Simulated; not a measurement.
# Bi4Se3: a trial structure relaxed, part 2 of 3

Where does Bi4Se3 go from the start given, structure reported for this formula (R-3m, No. 166)?

DFT PBE, scalar-relativistic, plane waves, PAW.

## Step 3: Relaxing cell and atoms

input.yaml reads:

```yaml
crystal:
  lattice:
    - [2.1350003304, 1.2326430154, 13.33333]
    - [-2.1350003304, 1.2326430154, 13.33333]
    - [0.0, -2.4652860309, 13.33333]
  atoms:
    - { symbol: Bi, position: [0.1445, 0.1445, 0.1445] }
    - { symbol: Bi, position: [0.8555, 0.8555, 0.8555] }
    - { symbol: Bi, position: [0.287, 0.287, 0.287] }
    - { symbol: Bi, position: [0.713, 0.713, 0.713] }
    - { symbol: Se, position: [0.417, 0.417, 0.417] }
    - { symbol: Se, position: [0.583, 0.583, 0.583] }
    - { symbol: Se, position: [0.0, 0.0, 0.0] }
basis:
  ecutwfc: 420
kpoints:
  mp_grid: { grid: [12, 12, 12] }
hamiltonian:
  xc: pbe
scf:
  occupations: { method: gaussian, width: 0.1 }
output:
  forces: true
  stress: true
  eigenvalues: true
relax:
  adjacent_minimum: "off"
  f_tol: 0.01
  max_steps: 80
  cell: { stress_tol: 0.05 }
```

Command:

```
$ dft run input.yaml --threads 4 --pin off --max-ram 10240MiB --backend cpu --events-out ev --progress --plain --runs-dir out
```

Standard output:

```text
Warning: RAYON_NUM_THREADS=4 ignored (pool sized by the plan → 4); use --threads N
basis.fft_grid_basis auto: the FFT boxes are laid along the combinations [[1, 0, -1], [0, 1, -1], [0, 0, 1]] of the cell's own vectors, 4.270, 4.270 and 13.559 Å long. The dense box has 30×30×96 points. Along the cell's own vectors, as sized, it would have 96×96×96, 10.24 times as many. Of the 12 symmetry operations that the crystal satisfies within crystal.symmetry.tolerance (time reversal apart; of a slab, those that keep its plane) the dense box along the cell's own vectors carries 12, and the one as laid loses 8 of those. basis.fft_grid_basis: typed keeps the cell's own vectors: state it where this run's energies or levels are differenced outside the engine with another run's, or held beside a run that keeps those vectors.
Engine: dft, x86_64-unknown-linux-gnu
Pseudopotentials: kind: paw
Pseudopotential: Bi, paw, valence charge 15, recommended cutoff 420 eV (normal), Bi.paw
Pseudopotential: Se, paw, valence charge 16, recommended cutoff 420 eV (normal), Se.paw
Functional definition: PBE
  parameter kappa = 0.804
  parameter beta = 0.06672455060314922
  exchange = pbe_x(kappa = kappa, mu = beta*pi^2/3)
  correlation = pbe_c(beta = beta)
Crystal: 7 atoms, lattice volume = 210.535 Å³
Basis set: ecut = 420 eV, 4095 PW (Γ), FFT grids on a1−a3, a2−a3, a3, exchange–correlation on 60×60×192 points (8 copies of the dense FFT grid, shifted against one another)
Bands: 65, of which v1, the nominal top of the filled ones, is band 54 counted from 1 (53 counted from 0)
Symmetry: 12 space group operations
Space group: R-3m (ITA 166), of the structure as read, at distance tolerance 5.9e-5 Å
k-points: 189 of 1728
Non-local potential: Bi, projectors of the file, l = 0: 2, l = 1: 2, l = 2: 2, l = 3: 2
Non-local potential: Se, projectors of the file, l = 0: 2, l = 1: 2, l = 2: 3, l = 3: 1
PAW form: soft (Blöchl's): semilocal exchange-correlation on the pseudo side does not see the compensation charge
PAW one-centre angular grid: Bi, 590 points (default); XC on 64 Gauss nodes
PAW one-centre angular grid: Se, 590 points (default); XC on 64 Gauss nodes
Initial density: superposition of atomic densities (neutral atoms: chi_scale 0, normalization atom), corrected by the library's trained network
Initial wavefunctions: pseudopotential atomic-orbital guess
Functional: x = pbe(κ = 0.804, μ = 0.2195149727645171), c = pbe(β = 0.06672455060314922)
SCF iter   1: F=—  HF=-65995.276227 eV  |F-HF|=—  |Δ(HF+E_count)|=         —  Δρ=1.70e-3  dr2=3.38e-2  ethr=1.77e-3  ⟨swp⟩=8.7  Hψ=50861  notcnv=0  defer=2
preconditioner: auto → LDOS  [metal: Δε(μ)=0.017 eV  Ē_g=8.986 eV  σ=0.100 eV  W_gap=0.09  n_scr=58 (ndim 8)  ℏωp=15.8 eV  f_vac=0.015  D(μ)=0.46/eV (n_scr^D=2)  β→1.0]
SCF iter   2: F=—  HF=-65995.290293 eV  |F-HF|=—  |Δ(HF+E_count)|=   1.41e-2  Δρ=2.88e-3  dr2=1.46e-1  ethr=3.13e-5  ⟨swp⟩=2.0  Hψ=22978  notcnv=0  defer=628
SCF iter   3: F=—  HF=-65995.269467 eV  |F-HF|=—  |Δ(HF+E_count)|=   2.08e-2  Δρ=4.39e-4  dr2=1.81e-3  ethr=3.13e-5  ⟨swp⟩=2.0  Hψ=16246  notcnv=0  defer=628
SCF iter   4: F=—  HF=-65995.269260 eV  |F-HF|=—  |Δ(HF+E_count)|=   2.07e-4  Δρ=2.38e-4  dr2=7.77e-4  ethr=1.68e-6  ⟨swp⟩=2.0  Hψ=19873  notcnv=0  defer=476
SCF iter   5: F=—  HF=-65995.269191 eV  |F-HF|=—  |Δ(HF+E_count)|=   6.92e-5  Δρ=1.12e-4  dr2=2.22e-4  ethr=7.19e-7  ⟨swp⟩=2.0  Hψ=13514  notcnv=0  defer=476
SCF iter   6: F=—  HF=-65995.269174 eV  |F-HF|=—  |Δ(HF+E_count)|=   1.70e-5  Δρ=5.47e-5  dr2=4.90e-5  ethr=2.06e-7  ⟨swp⟩=1.3  Hψ=11767  notcnv=0  defer=476
SCF iter   7: F=—  HF=-65995.268934 eV  |F-HF|=—  |Δ(HF+E_count)|=   2.40e-4  Δρ=1.52e-5  dr2=3.70e-6  ethr=4.54e-8  ⟨swp⟩=1.3  Hψ=12237  notcnv=0  defer=96
SCF iter   8: F=-65995.268933 eV  HF=-65995.268933 eV  |F-HF|=4.81e-8  |Δ(HF+E_count)|=   3.02e-7  Δρ=2.53e-6  dr2=5.55e-8  ethr=9.26e-11  ⟨swp⟩=9.7  Hψ=58472  notcnv=0
SCF 1 converged in 8 iterations: F = -65995.268933 eV  dr2 = 5.55e-8
relax step   1: F+E_penalty+E_count = -65995.26893335 eV  Δ(F+E_penalty+E_count) = +0.000e0 eV  max|allowed force component| = 2.284e-1 eV/Å  Δτ_max = 0.0000 Å  P = +2.202 GPa  Ω = 210.535 Å³  (8 SCF iters, dr2 threshold 1.00e-7 eV, accepted)
Crystal: 7 atoms, lattice volume = 225.192 Å³
Basis set: ecut = 420 eV, 4425 PW (Γ), FFT grids on a1−a3, a2−a3, a3, exchange–correlation on 60×60×192 points (8 copies of the dense FFT grid, shifted against one another)
Initial density: handed on by an earlier stage of this run
Initial wavefunctions: those handed on with the density
iter 1 solved again at ethr=4.81e-4 eV; its pass at ethr=3.10e-3 eV (dr2=5.20e-1 eV) is discarded
SCF iter   1: F=—  HF=-65995.324921 eV  |F-HF|=—  |Δ(HF+E_count)|=         —  Δρ=3.71e-3  dr2=5.21e-1  ethr=4.81e-4  ⟨swp⟩=1.0  Hψ=57689  notcnv=0
preconditioner: auto → LDOS  [metal: Δε(μ)=0.004 eV  Ē_g=8.689 eV  σ=0.100 eV  W_gap=0.02  n_scr=58 (ndim 8)  ℏωp=15.3 eV  f_vac=0.029  D(μ)=1.21/eV (n_scr^D=4)  β→1.0]
SCF iter   2: F=—  HF=-65995.353355 eV  |F-HF|=—  |Δ(HF+E_count)|=   2.84e-2  Δρ=5.02e-3  dr2=7.91e-1  ethr=4.81e-4  ⟨swp⟩=3.4  Hψ=19293  notcnv=0  defer=30
preconditioner: auto → Kerker (q_TF=auto, 2.414 Å⁻¹)  [metal: Δε(μ)=0.081 eV  Ē_g=8.677 eV  σ=0.100 eV  W_gap=0.43  n_scr=58 (ndim 8)  ℏωp=15.3 eV  f_vac=0.024  D(μ)=0.23/eV (n_scr^D=0)  β→0.5]
SCF iter   3: F=—  HF=-65995.287085 eV  |F-HF|=—  |Δ(HF+E_count)|=   6.63e-2  Δρ=1.38e-3  dr2=4.27e-2  ethr=4.81e-4  ⟨swp⟩=2.0  Hψ=15421  notcnv=0  defer=331
SCF iter   4: F=—  HF=-65995.283602 eV  |F-HF|=—  |Δ(HF+E_count)|=   3.48e-3  Δρ=5.37e-4  dr2=5.36e-3  ethr=3.95e-5  ⟨swp⟩=1.8  Hψ=12556  notcnv=0  defer=335
SCF iter   5: F=—  HF=-65995.282838 eV  |F-HF|=—  |Δ(HF+E_count)|=   7.64e-4  Δρ=3.37e-4  dr2=2.09e-3  ethr=4.96e-6  ⟨swp⟩=2.0  Hψ=18557  notcnv=0  defer=335
SCF iter   6: F=—  HF=-65995.282665 eV  |F-HF|=—  |Δ(HF+E_count)|=   1.73e-4  Δρ=1.53e-4  dr2=6.58e-4  ethr=1.93e-6  ⟨swp⟩=2.0  Hψ=13428  notcnv=0  defer=337
SCF iter   7: F=—  HF=-65995.282361 eV  |F-HF|=—  |Δ(HF+E_count)|=   3.04e-4  Δρ=7.00e-5  dr2=1.40e-4  ethr=6.09e-7  ⟨swp⟩=1.0  Hψ=12170  notcnv=0  defer=435
SCF iter   8: F=—  HF=-65995.282358 eV  |F-HF|=—  |Δ(HF+E_count)|=   2.31e-6  Δρ=2.99e-5  dr2=2.07e-5  ethr=1.30e-7  ⟨swp⟩=1.3  Hψ=11810  notcnv=0  defer=439
SCF iter   9: F=—  HF=-65995.282358 eV  |F-HF|=—  |Δ(HF+E_count)|=   9.17e-8  Δρ=1.06e-5  dr2=1.30e-6  ethr=1.92e-8  ⟨swp⟩=1.7  Hψ=12095  notcnv=0  defer=439
SCF iter  10: F=-65995.282358 eV  HF=-65995.282358 eV  |F-HF|=1.07e-8  |Δ(HF+E_count)|=   1.22e-7  Δρ=3.57e-6  dr2=6.59e-8  ethr=6.48e-10  ⟨swp⟩=11.4  Hψ=59076  notcnv=0
SCF 2 converged in 10 iterations: F = -65995.282358 eV  dr2 = 6.59e-8
relax step   2: F+E_penalty+E_count = -65995.28235829 eV  Δ(F+E_penalty+E_count) = -1.342e-2 eV  max|allowed force component| = 4.449e-1 eV/Å  Δτ_max = 0.0364 Å  P = -1.433 GPa  Ω = 225.192 Å³  energy of the carried Pulay correction = -2.210e-3 eV  (10 SCF iters, dr2 threshold 7.00e-7 eV, accepted)
Crystal: 7 atoms, lattice volume = 219.995 Å³
Basis set: ecut = 420 eV, 4305 PW (Γ), FFT grids on a1−a3, a2−a3, a3, exchange–correlation on 60×60×192 points (8 copies of the dense FFT grid, shifted against one another)
iter 1 solved again at ethr=8.79e-5 eV; its pass at ethr=3.10e-3 eV (dr2=9.50e-2 eV) is discarded
SCF iter   1: F=—  HF=-65995.343325 eV  |F-HF|=—  |Δ(HF+E_count)|=         —  Δρ=2.20e-3  dr2=9.46e-2  ethr=8.79e-5  ⟨swp⟩=2.0  Hψ=55747  notcnv=0
preconditioner: auto → LDOS  [metal: Δε(μ)=0.026 eV  Ē_g=8.794 eV  σ=0.100 eV  W_gap=0.15  n_scr=58 (ndim 8)  ℏωp=15.4 eV  f_vac=0.020  D(μ)=0.35/eV (n_scr^D=2)  β→1.0]
SCF iter   2: F=—  HF=-65995.475879 eV  |F-HF|=—  |Δ(HF+E_count)|=   1.33e-1  Δρ=6.45e-3  dr2=2.09e0  ethr=8.76e-5  ⟨swp⟩=3.1  Hψ=26268  notcnv=0  defer=56  recentre
SCF iter   3: F=—  HF=-65995.336046 eV  |F-HF|=—  |Δ(HF+E_count)|=   1.40e-1  Δρ=1.24e-3  dr2=3.50e-2  ethr=8.76e-5  ⟨swp⟩=2.9  Hψ=18618  notcnv=0  defer=437
SCF iter   4: F=—  HF=-65995.332836 eV  |F-HF|=—  |Δ(HF+E_count)|=   3.21e-3  Δρ=2.25e-4  dr2=3.53e-4  ethr=3.24e-5  ⟨swp⟩=1.5  Hψ=12448  notcnv=0  defer=460
SCF iter   5: F=—  HF=-65995.332527 eV  |F-HF|=—  |Δ(HF+E_count)|=   3.09e-4  Δρ=1.05e-4  dr2=7.03e-5  ethr=3.26e-7  ⟨swp⟩=2.0  Hψ=22252  notcnv=0  defer=461
SCF iter   6: F=—  HF=-65995.332518 eV  |F-HF|=—  |Δ(HF+E_count)|=   8.17e-6  Δρ=3.08e-5  dr2=4.37e-6  ethr=6.51e-8  ⟨swp⟩=2.0  Hψ=13460  notcnv=0  defer=461
SCF iter   7: F=-65995.332519 eV  HF=-65995.332519 eV  |F-HF|=1.59e-8  |Δ(HF+E_count)|=   5.40e-7  Δρ=1.10e-5  dr2=2.25e-7  ethr=6.48e-10  ⟨swp⟩=11.3  Hψ=59528  notcnv=0
SCF 3 converged in 7 iterations: F = -65995.332519 eV  dr2 = 2.25e-7
relax step   3: F+E_penalty+E_count = -65995.33251900 eV  Δ(F+E_penalty+E_count) = -5.016e-2 eV  max|allowed force component| = 1.150e-1 eV/Å  Δτ_max = 0.0420 Å  P = -0.125 GPa  Ω = 219.995 Å³  energy of the carried Pulay correction = -1.444e-3 eV  (7 SCF iters, dr2 threshold 7.00e-7 eV, accepted)
[... 10 lines left out ...]
relax step   4: F+E_penalty+E_count = -65995.33791480 eV  Δ(F+E_penalty+E_count) = -5.396e-3 eV  max|allowed force component| = 8.330e-2 eV/Å  Δτ_max = 0.0163 Å  P = -0.068 GPa  Ω = 220.663 Å³  energy of the carried Pulay correction = -1.543e-3 eV  (6 SCF iters, dr2 threshold 7.00e-7 eV, accepted)
[... 11 lines left out ...]
relax step   5: F+E_penalty+E_count = -65995.34201921 eV  Δ(F+E_penalty+E_count) = -4.104e-3 eV  max|allowed force component| = 2.370e-2 eV/Å  Δτ_max = 0.0327 Å  P = +0.046 GPa  Ω = 221.832 Å³  energy of the carried Pulay correction = -1.716e-3 eV  (6 SCF iters, dr2 threshold 4.34e-7 eV, accepted)
[... 12 lines left out ...]
relax step   6: F+E_penalty+E_count = -65995.34234747 eV  Δ(F+E_penalty+E_count) = -3.283e-4 eV  max|allowed force component| = 2.877e-2 eV/Å  Δτ_max = 0.0203 Å  P = -0.036 GPa  Ω = 223.086 Å³  energy of the carried Pulay correction = -1.901e-3 eV  (7 SCF iters, dr2 threshold 3.51e-8 eV, accepted)
[... 10 lines left out ...]
relax step   7: F+E_penalty+E_count = -65995.34248861 eV  Δ(F+E_penalty+E_count) = -1.411e-4 eV  max|allowed force component| = 2.531e-4 eV/Å  Δτ_max = 0.0020 Å  P = +0.000 GPa  Ω = 222.952 Å³  energy of the carried Pulay correction = -1.882e-3 eV  (6 SCF iters, dr2 threshold 5.17e-8 eV, accepted)
Initial wavefunctions: pseudopotential atomic-orbital guess (no wavefunctions were taken with the density)
iter 1 solved again at ethr=1.53e-7 eV; its pass at ethr=3.10e-3 eV (dr2=1.65e-4 eV) is discarded
SCF iter   1: F=—  HF=-65995.328541 eV  |F-HF|=—  |Δ(HF+E_count)|=         —  Δρ=6.21e-4  dr2=2.49e-5  ethr=1.53e-7  ⟨swp⟩=3.1  Hψ=83821  notcnv=0
preconditioner: auto → LDOS  [metal: Δε(μ)=0.008 eV  Ē_g=8.795 eV  σ=0.100 eV  W_gap=0.05  n_scr=58 (ndim 8)  ℏωp=15.3 eV  f_vac=0.026  D(μ)=0.63/eV (n_scr^D=2)  β→1.0]
SCF iter   2: F=—  HF=-65995.344353 eV  |F-HF|=—  |Δ(HF+E_count)|=   1.58e-2  Δρ=4.47e-5  dr2=1.01e-5  ethr=2.31e-8  ⟨swp⟩=3.0  Hψ=16469  notcnv=0
SCF iter   3: F=—  HF=-65995.344345 eV  |F-HF|=—  |Δ(HF+E_count)|=   7.33e-6  Δρ=2.68e-5  dr2=1.86e-6  ethr=9.36e-9  ⟨swp⟩=2.0  Hψ=16515  notcnv=0
SCF iter   4: F=—  HF=-65995.344172 eV  |F-HF|=—  |Δ(HF+E_count)|=   1.73e-4  Δρ=1.10e-5  dr2=5.92e-7  ethr=1.72e-9  ⟨swp⟩=2.0  Hψ=20594  notcnv=0
SCF iter   5: F=—  HF=-65995.344173 eV  |F-HF|=—  |Δ(HF+E_count)|=   1.12e-6  Δρ=5.60e-6  dr2=2.61e-7  ethr=5.48e-10  ⟨swp⟩=2.0  Hψ=14620  notcnv=0
SCF iter   6: F=—  HF=-65995.344173 eV  |F-HF|=—  |Δ(HF+E_count)|=   9.03e-8  Δρ=2.35e-6  dr2=4.24e-8  ethr=2.42e-10  ⟨swp⟩=2.0  Hψ=14175  notcnv=0
SCF iter   7: F=—  HF=-65995.344173 eV  |F-HF|=—  |Δ(HF+E_count)|=   7.55e-9  Δρ=5.17e-7  dr2=1.03e-9  ethr=3.93e-11  ⟨swp⟩=2.1  Hψ=14408  notcnv=0
SCF iter   8: F=—  HF=-65995.344173 eV  |F-HF|=—  |Δ(HF+E_count)|=   1.25e-9  Δρ=2.03e-7  dr2=2.09e-10  ethr=1.00e-12  ⟨swp⟩=2.9  Hψ=22131  notcnv=0
SCF iter   9: F=-65995.344173 eV  HF=-65995.344173 eV  |F-HF|=2.91e-11  |Δ(HF+E_count)|=  1.89e-10  Δρ=4.81e-8  dr2=6.61e-12  ethr=1.00e-12  ⟨swp⟩=5.2  Hψ=38881  notcnv=0
SCF 8 converged in 9 iterations: F = -65995.344173 eV  dr2 = 6.61e-12
relax step   8: F+E_penalty+E_count = -65995.34417335 eV  Δ(F+E_penalty+E_count) = -1.685e-3 eV  max|allowed force component| = 3.442e-4 eV/Å  Δτ_max = 0.0000 Å  P = -0.005 GPa  Ω = 222.952 Å³  stress off target by 7.12e-3 GPa  SCF on the basis re-selected at this cell (its energy is not comparable with the rows above)  (9 SCF iters)
basis re-selected at this cell: Δ(F+E_penalty+E_count) = -1.685e-3 eV, ΔP = -0.005 GPa vs the last step (what re-selecting the basis moved, of the pressure what is left beyond the Pulay correction that the steps carried, after the strain that the cell walked since its last selection, with what the two solves' SCF thresholds leave and, on support functions, any second-order correction that the steps lacked; it is no measure of the basis error at this ecutwfc). This SCF's stress stands 7.12e-3 GPa from its target on what of the cell is left free (relax.cell.stress_tol is 5.00e-2 GPa) and its largest allowed force component is 3.44e-4 eV/Å (relax.f_tol is 1.00e-2 eV/Å): within both
SCF converged after 9 iterations
Free energy (F): -65995.344173 eV
Harris-Foulkes:  -65995.344173 eV  (|F-HF|=2.91e-11)
Internal energy: -65995.341029 eV  (E = F + TS)
E sigma→0 (E₀):  -65995.342601 eV
Entropy (-TS):   -0.003145 eV (-0.449 meV/atom)
Fermi energy:    8.910893 eV
--- Per-component energies (eV) ---
  E_band       = -1625.177864
  E_kinetic    = 1558.507843
  E_local      = -14357.811396  (includes V_loc(G=0)·N_el)
  E_nonlocal   = 455.515648
  E_hartree    = 6038.171453
  E_xc         = -917.138858
  E_vxc        = -870.125941  (∫ρ·V_xc dr)
  E_paw        = -48385.862618  (= ΣΔE_a)
  E_vpaw       = -487.603534  (= ΣTr[D̂ρ^β])
  E_aug_tail   = -0.003485  (compensation charges beyond the density's cutoff)
  E_ewald      = -10386.719615
  E_smearing   = -0.003145  (= −TS)
  E_closure    = 0.000000  (closes the sum)
  Σ components = -65995.344173   (vs F -65995.344173, Δ=0.00e0)
--- Forces (eV/Å), atoms counted from 1 ---
  atom   1  Bi    -0.00000000    -0.00000000     0.00024346
  atom   2  Bi     0.00000000     0.00000000    -0.00024346
  atom   3  Bi     0.00000000     0.00000000    -0.00034421
  atom   4  Bi    -0.00000000    -0.00000000     0.00034421
  atom   5  Se     0.00000000     0.00000000    -0.00030744
  atom   6  Se    -0.00000000    -0.00000000     0.00030744
  atom   7  Se     0.00000000     0.00000000    -0.00000000
  max |Σ_I F_I| component: 5.42e-20 eV/Å
--- Stress (GPa, compression-positive) ---
       -0.003905       0.000000       0.000000
        0.000000      -0.003905       0.000000
        0.000000       0.000000      -0.007115
  P = ⅓ Tr σ = -0.0050 GPa (-0.050 kbar)
--- Band table (eV; the first three rows and the last of 189) ---
  k-point 0: bands = ["-39.0169", "-39.0169", "-39.0169", "-39.0169", "-39.0054", "-39.0054", "-39.0054", "-39.0054", "-39.0007", "-39.0007", "-38.9208", "-38.9184", "-38.9184", "-38.9061", "-38.9061", "-14.7632", "-14.7632", "-14.7615", "-14.7615", "-14.7535", "-14.7518", "-14.7476", "-14.7476", "-14.7443", "-14.7443", "-13.6996", "-13.6996", "-13.5689", "-13.5640", "-13.5640", "-13.3991", "-13.3938", "-13.3938", "-13.2900", "-13.2900", "-5.6679", "-5.1565", "-4.2170", "-3.3492", "-1.4279", "-0.3405", "0.5320", "6.2665", "6.2665", "6.3831", "6.3952", "6.4610", "6.4610", "6.8474", "6.8474", "7.0131", "8.1177", "8.9046", "8.9046", "9.5707", "9.6474", "9.6474", "9.7798", "10.5410", "10.5410", "10.7407", "11.6421", "11.6421", "14.3679", "14.8696"]
  k-point 1: bands = ["-39.0169", "-39.0169", "-39.0169", "-39.0169", "-39.0054", "-39.0054", "-39.0054", "-39.0054", "-39.0007", "-39.0007", "-38.9208", "-38.9184", "-38.9184", "-38.9061", "-38.9061", "-14.7637", "-14.7621", "-14.7619", "-14.7604", "-14.7529", "-14.7512", "-14.7483", "-14.7479", "-14.7449", "-14.7443", "-13.6987", "-13.6941", "-13.5677", "-13.5627", "-13.5605", "-13.4005", "-13.3960", "-13.3941", "-13.2974", "-13.2904", "-5.6131", "-5.1080", "-4.1886", "-3.2924", "-1.4458", "-0.4382", "0.4975", "5.7709", "5.9286", "6.0786", "6.3434", "6.4006", "6.5653", "6.8033", "6.8953", "7.2068", "8.4808", "8.5740", "8.8085", "9.2141", "9.3137", "9.6683", "10.5001", "10.7188", "10.7437", "11.0358", "11.5156", "11.7237", "14.1854", "14.3843"]
  k-point 2: bands = ["-39.0169", "-39.0169", "-39.0169", "-39.0169", "-39.0054", "-39.0054", "-39.0054", "-39.0054", "-39.0007", "-39.0007", "-38.9207", "-38.9184", "-38.9184", "-38.9061", "-38.9061", "-14.7655", "-14.7631", "-14.7591", "-14.7574", "-14.7518", "-14.7506", "-14.7487", "-14.7485", "-14.7461", "-14.7443", "-13.6962", "-13.6779", "-13.5693", "-13.5536", "-13.5502", "-13.4062", "-13.4027", "-13.3936", "-13.3188", "-13.2913", "-5.4515", "-4.9667", "-4.1127", "-3.1229", "-1.5138", "-0.7114", "0.3872", "4.9729", "5.5788", "5.7369", "5.8295", "6.1958", "6.3516", "6.9267", "6.9406", "7.1564", "7.9350", "8.4979", "8.7175", "8.9984", "9.8831", "9.9062", "10.4146", "11.0417", "11.0793", "11.2854", "11.9162", "12.0665", "13.5367", "14.3150"]
  k-point 188: bands = ["-39.0169", "-39.0169", "-39.0169", "-39.0169", "-39.0054", "-39.0054", "-39.0054", "-39.0054", "-39.0007", "-39.0007", "-38.9208", "-38.9184", "-38.9184", "-38.9061", "-38.9061", "-14.7632", "-14.7632", "-14.7615", "-14.7615", "-14.7535", "-14.7518", "-14.7476", "-14.7476", "-14.7443", "-14.7443", "-13.6996", "-13.6996", "-13.5689", "-13.5640", "-13.5640", "-13.3991", "-13.3938", "-13.3938", "-13.2900", "-13.2900", "-5.6630", "-5.1740", "-4.1686", "-3.4108", "-1.3200", "-0.4828", "0.5958", "6.2104", "6.2661", "6.2661", "6.4626", "6.4626", "6.6317", "6.8448", "6.8448", "6.9278", "8.2024", "8.9535", "8.9535", "9.2013", "9.5218", "9.5218", "10.3197", "10.5220", "10.7073", "10.7073", "11.5383", "11.5383", "14.4122", "14.6328"]
--- Relaxed structure (7 steps of the walk, 7 accepted, 1 SCFs on fresh bases) ---
  F+E_penalty+E_count = -65995.34417335 eV   max|allowed force component| = 3.442e-4 eV/Å   (the final SCF, on the basis selected at the relaxed cell)
  cell:  # Å, volume = 222.9520 Å³
    - [2.1580852757298365, 1.2459711148595127, 13.819223301672974]
    - [-2.1580852757298365, 1.2459711148595127, 13.819223301672974]
    - [1.3466791219696878e-33, -2.491942229770848, 13.8192233016683]
  atoms:
    - { symbol: Bi, position: [0.14557391005890374, 0.14557391005890374, 0.1455739100589037] }
    - { symbol: Bi, position: [0.8544260899410966, 0.8544260899410966, 0.8544260899410964] }
    - { symbol: Bi, position: [0.2882778908652651, 0.2882778908652651, 0.28827789086526506] }
    - { symbol: Bi, position: [0.7117221091347352, 0.7117221091347352, 0.711722109134735] }
    - { symbol: Se, position: [0.41510465259922436, 0.41510465259922436, 0.41510465259922436] }
    - { symbol: Se, position: [0.5848953474007758, 0.5848953474007758, 0.5848953474007756] }
    - { symbol: Se, position: [-2.4781770138867275e-20, -2.4781770138867353e-20, -2.478177013617049e-20] }
```

Run time: 6.7 min. Hardware: 4 threads of Intel Xeon Platinum 8259CL at 2.50GHz (Skylake/Cascade Lake), shared host; peak memory 2 GiB.

The steps of the relaxation:

```csv
step,energy from step 1 (eV/cell),largest force component (eV/Å),pressure (GPa),volume (Å³)
1,0.0000,0.2284,2.20,210.54
2,-0.0134,0.4449,-1.43,225.19
3,-0.0636,0.1150,-0.13,220.00
4,-0.0690,0.0833,-0.07,220.66
5,-0.0731,0.0237,0.05,221.83
6,-0.0734,0.0288,-0.04,223.09
7,-0.0736,0.0003,0.00,222.95
8,-0.0752,0.0003,0.00,222.95
```

Step 1 is the start. Step 8 repeats the geometry before it on a plane-wave basis chosen anew for that cell, so its energy need not be comparable with the rows above.

Lengths and angles in the start's conventional setting:

|  | before | after | change |
| --- | --- | --- | --- |
| a (Å) | 4.270 | 4.316 | +1.1 % |
| b (Å) | 4.270 | 4.316 | +1.1 % |
| c (Å) | 40.000 | 41.458 | +3.6 % |
| volume (Å³/atom) | 30.08 | 31.85 | +5.9 % |
| shortest distance (Å) | 2.882 | 2.920 | +1.3 % |
| space group (0.01 Å) | R-3m | R-3m | same |

The run keeps the 12 symmetry operations of the start, so it could not have lowered the symmetry.

[end of part 2 of 3]
